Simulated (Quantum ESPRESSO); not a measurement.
# HfTaNO3 (Pmm2) in Quantum ESPRESSO: single point with PBE

Aim: the single point of HfTaNO3 with PBE.

All numbers are computed with Quantum ESPRESSO 7.5; they aren't measurements. Logs are shortened: lines on timing, memory, paths and dates and some standing lists are left out, and cuts for length are marked.

## Step 1: The structure

It takes space group Pmm2 (No. 25, orthorhombic). Conventional cell: a = 3.523 Å, b = 3.590 Å, c = 5.294 Å, α = 90.00°, β = 90.00°, γ = 90.00°. Ta (site symmetry mm2) has 2 N at 2.00 Å and 2 O at 2.02 Å as nearest neighbours. Hf (site symmetry mm2) is surrounded by 4 O at 2.03 to 2.06 Å. Around O (site symmetry mm2) lie 2 Hf at 2.03 Å. O (site symmetry mm2) has 2 Hf at 2.06 Å as nearest neighbours. O (site symmetry mm2) has 2 Ta at 2.02 Å as nearest neighbours. N (site symmetry mm2) has 2 Ta at 2.00 Å as nearest neighbours.

The cell comes from a database or a generator and needn't be the stable form of this composition.

## Step 2: Single point, PBE

Contents of run.py:

```python
import numpy as np
from ase.calculators.espresso import Espresso, EspressoProfile
from ase.io import read

atoms = read('HfTaNO3.xyz')

input_data = {
    'control': {'calculation': 'scf', 'prefix': 'pwscf', 'outdir': './tmp', 'tprnfor': True, 'tstress': True, 'disk_io': 'nowf'},
    'system': {'ecutwfc': 60.0, 'ecutrho': 480.0, 'nbnd': 33, 'occupations': 'smearing', 'smearing': 'fd', 'degauss': 0.00367493},
    'electrons': {'conv_thr': 1.2e-09, 'electron_maxstep': 120, 'mixing_beta': 0.5},
}
pseudopotentials = {'N': 'N.pbe-n-radius_5.UPF', 'Hf': 'Hf-sp.oncvpsp.upf', 'O': 'O.pbe-n-kjpaw_psl.0.1.UPF', 'Ta': 'Ta_pbe_v1.uspp.F.UPF'}
profile = EspressoProfile(command='pw.x', pseudo_dir='pseudo')
dft = Espresso(profile=profile, input_data=input_data, pseudopotentials=pseudopotentials, kpts=(8, 8, 5), koffset=(0, 0, 0))
atoms.calc = dft

print(f'energy {atoms.get_potential_energy():.8f} eV')
print('forces (eV/A)')
print(np.round(atoms.get_forces(), 6))
print('stress (eV/A^3, Voigt)')
print(np.round(atoms.get_stress(), 8))
print(f'Fermi level {dft.get_fermi_level():.4f} eV')
```

Contents of HfTaNO3.xyz:

```xyz
6
Lattice="3.5234550000 0.0000000000 0.0000000000 0.0000000000 3.5895890000 0.0000000000 0.0000000000 0.0000000000 5.2942510000" Properties=species:S:1:pos:R:3 pbc="T T T"
Ta     1.7617275000      1.7947945000      4.0271884967
Hf     0.0000000000      0.0000000000      1.2603864528
O      0.0000000000      1.7947945000      0.3134778960
O      1.7617275000      0.0000000000      2.3207984569
O      0.0000000000      1.7947945000      3.0421295671
N      1.7617275000      0.0000000000      4.9187721306
```

Potentials or basis: SSSP 1.3 efficiency PBE.

Run with:

```
> OMP_NUM_THREADS=1 python run.py
```

Standard output:

```text
energy -5450.36332618 eV
forces (eV/A)
[[ 0.        0.        0.053215]
 [ 0.        0.       -0.057556]
 [ 0.        0.       -0.05681 ]
 [ 0.        0.        0.032432]
 [ 0.        0.        0.122115]
 [ 0.        0.       -0.093397]]
stress (eV/A^3, Voigt)
[ 0.00623888  0.0055824   0.00288577 -0.         -0.         -0.        ]
Fermi level 13.8895 eV
```

espresso.pwi:

```text
&CONTROL
   calculation      = 'scf'
   tstress          = .true.
   tprnfor          = .true.
   outdir           = './tmp'
   prefix           = 'pwscf'
   disk_io          = 'nowf'
   pseudo_dir       = 'pseudo'
/
&SYSTEM
   nbnd             = 33
   ecutwfc          = 60.0
   ecutrho          = 480.0
   occupations      = 'smearing'
   degauss          = 0.00367493
   smearing         = 'fd'
   ntyp             = 4
   nat              = 6
   ibrav            = 0
/
&ELECTRONS
   electron_maxstep = 120
   conv_thr         = 1.2e-09
   mixing_beta      = 0.5
/
&IONS
/
&CELL
/
&FCP
/
&RISM
/
ATOMIC_SPECIES
Ta 180.94788 Ta_pbe_v1.uspp.F.UPF
Hf 178.49 Hf-sp.oncvpsp.upf
O 15.999 O.pbe-n-kjpaw_psl.0.1.UPF
N 14.007 N.pbe-n-radius_5.UPF

K_POINTS automatic
8 8 5  0 0 0

CELL_PARAMETERS angstrom
3.52345500000000 0.00000000000000 0.00000000000000
0.00000000000000 3.58958900000000 0.00000000000000
0.00000000000000 0.00000000000000 5.29425100000000

ATOMIC_POSITIONS angstrom
Ta 1.7617275000 1.7947945000 4.0271884967  
Hf 0.0000000000 0.0000000000 1.2603864528  
O 0.0000000000 1.7947945000 0.3134778960  
O 1.7617275000 0.0000000000 2.3207984569  
O 0.0000000000 1.7947945000 3.0421295671  
N 1.7617275000 0.0000000000 4.9187721306
```

espresso.pwo:

```text
This program is part of the open-source Quantum ESPRESSO suite
     for quantum simulation of materials; please cite
         "P. Giannozzi et al., J. Phys.:Condens. Matter 21 395502 (2009);
         "P. Giannozzi et al., J. Phys.:Condens. Matter 29 465901 (2017);
         "P. Giannozzi et al., J. Chem. Phys. 152 154105 (2020);
     in publications or presentations arising from this work. More details at

Warning: card &CELL ignored
Warning: card &FCP ignored
Warning: card &RISM ignored

     file O.pbe-n-kjpaw_psl.0.1.UPF: wavefunction(s)  2P renormalized
     Message from routine setup:
     using ibrav=0 with symmetry is DISCOURAGED, use correct ibrav instead

     G-vector sticks info
     --------------------
     sticks:   dense  smooth     PW     G-vecs:    dense   smooth      PW
     Sum        1733     861    255                80225    28393    4629

     Using Slab Decomposition

     bravais-lattice index     =            0
     lattice parameter (alat)  =       6.6584  a.u.
     unit-cell volume          =     451.8711 (a.u.)^3
     number of atoms/cell      =            6
     number of atomic types    =            4
     number of electrons       =        48.00
     number of Kohn-Sham states=           33
     kinetic-energy cutoff     =      60.0000  Ry
     charge density cutoff     =     480.0000  Ry
     scf convergence threshold =      1.2E-09
     mixing beta               =       0.5000
     number of iterations used =            8  plain     mixing
     Exchange-correlation= PBE
                           (   1   4   3   4   0   0   0)

     celldm(1)=   6.658365  celldm(2)=   0.000000  celldm(3)=   0.000000
     celldm(4)=   0.000000  celldm(5)=   0.000000  celldm(6)=   0.000000

     crystal axes: (cart. coord. in units of alat)
               a(1) = (   1.000000   0.000000   0.000000 )
               a(2) = (   0.000000   1.018770   0.000000 )
               a(3) = (   0.000000   0.000000   1.502574 )

     reciprocal axes: (cart. coord. in units 2 pi/alat)
               b(1) = (  1.000000  0.000000  0.000000 )
               b(2) = (  0.000000  0.981576  0.000000 )
[... 78 lines left out ...]
        k(    4) = (   0.0000000   0.1226970   0.0000000), wk =   0.0125000
        k(    5) = (   0.0000000   0.1226970   0.1331049), wk =   0.0250000
        k(    6) = (   0.0000000   0.1226970   0.2662099), wk =   0.0250000
[... 67 lines left out ...]
        k(   74) = (  -0.5000000  -0.4907881   0.1331049), wk =   0.0125000
        k(   75) = (  -0.5000000  -0.4907881   0.2662099), wk =   0.0125000

     Dense  grid:    80225 G-vectors     FFT dimensions: (  48,  48,  72)

     Smooth grid:    28393 G-vectors     FFT dimensions: (  36,  36,  50)

     Initial potential from superposition of free atoms

     starting charge      47.9970, renormalised to      48.0000

     negative rho (up, down):  9.418E-02 0.000E+00
     Starting wfcs are   39 randomized atomic wfcs

     Self-consistent Calculation

     iteration #  1     ecut=    60.00 Ry     beta= 0.50
     Davidson diagonalization with overlap
     ethr =  1.00E-02,  avg # of iterations =  2.1

     negative rho (up, down):  9.638E-02 0.000E+00
[... 103 lines left out ...]
     iteration # 13     ecut=    60.00 Ry     beta= 0.50
     Davidson diagonalization with overlap
     ethr =  5.09E-12,  avg # of iterations =  4.1

     negative rho (up, down):  9.955E-02 0.000E+00

     End of self-consistent calculation

          k = 0.0000 0.0000 0.0000 (  3565 PWs)   bands (ev):

   -55.7730 -48.6320 -22.3384 -22.2324 -21.9869 -17.4193 -17.3280 -17.1891
    -6.4425  -4.9233  -4.5608  -0.1202   6.2236   6.7615   7.1554   7.1755
     8.8803   9.0638   9.7017  10.1254  10.8019  11.4002  11.9404  12.7431
    14.8452  15.6527  17.2416  17.5613  17.8645  19.3279  19.4077  19.8656
    21.6619
[... 587 lines left out ...]
   -55.7668 -48.6207 -22.4174 -22.2919 -22.1097 -17.6220 -17.4841 -17.3141
    -5.1219  -4.8084  -4.3887   0.4673   6.4767   6.7059   7.3027   7.6169
     8.8503   9.4993   9.5178   9.7260  10.0999  11.4381  11.5494  11.9549
    15.5062  16.8886  17.0203  17.3685  17.8889  17.9576  18.2398  19.5886
    20.0898

     the Fermi energy is    13.8895 ev

!    total energy              =    -400.59435074 Ry
     estimated scf accuracy    <          9.7E-10 Ry
     smearing contrib. (-TS)   =      -0.00000000 Ry
     internal energy E=F+TS    =    -400.59435074 Ry

     The total energy is F=E-TS. E is the sum of the following terms:
     one-electron contribution =     -58.35235545 Ry
     hartree contribution      =      56.85136953 Ry
     xc contribution           =     -98.73318195 Ry
     ewald contribution        =    -271.82315918 Ry
     one-center paw contrib.   =     -28.53702370 Ry

     convergence has been achieved in  13 iterations

     negative rho (up, down):  9.955E-02 0.000E+00

     Forces acting on atoms (cartesian axes, Ry/au):

     atom    1 type  1   force =     0.00000000    0.00000000    0.00206975
     atom    2 type  2   force =     0.00000000    0.00000000   -0.00223856
     atom    3 type  3   force =     0.00000000    0.00000000   -0.00220955
     atom    4 type  3   force =     0.00000000    0.00000000    0.00126141
     atom    5 type  3   force =     0.00000000    0.00000000    0.00474950
     atom    6 type  4   force =     0.00000000    0.00000000   -0.00363255

     Total force =     0.007178     Total SCF correction =     0.000079

     Computing stress (Cartesian axis) and pressure

     negative rho (up, down):  9.955E-02 0.000E+00
          total   stress  (Ry/bohr**3)                   (kbar)     P=       -7.85
  -0.00006795   0.00000000   0.00000000          -10.00        0.00        0.00
   0.00000000  -0.00006080   0.00000000            0.00       -8.94        0.00
   0.00000000   0.00000000  -0.00003143            0.00        0.00       -4.62

=------------------------------------------------------------------------------=
   JOB DONE.
=------------------------------------------------------------------------------=
```

Run time: 3.2 min. Hardware: 1 thread of Arm Neoverse V2, shared host; peak memory 0.69 GiB.

Results:

| Property | Result |
| --- | --- |
| Free energy | -5450.3638 eV |
| Pressure | -0.8 GPa |
| Largest force | 0.122 eV/Å |
| Band gap on the k mesh | 1.92 eV, indirect (least direct gap 2.04 eV) |

Forces in eV/Å, atoms in the order of the input:
```
Ta   0.000  0.000  0.053
Hf   0.000  0.000 -0.058
O    0.000  0.000 -0.057
O    0.000  0.000  0.032
O    0.000  0.000  0.122
N    0.000  0.000 -0.093
```

Stress tensor (GPa, compression positive):
```
-1.00  0.00  0.00
 0.00 -0.89  0.00
 0.00  0.00 -0.46
```

Caveat: spin-orbit coupling is left out, which moves the levels of the heavy elements; an odd mesh through Γ misses points on the zone boundary, where band edges often lie.
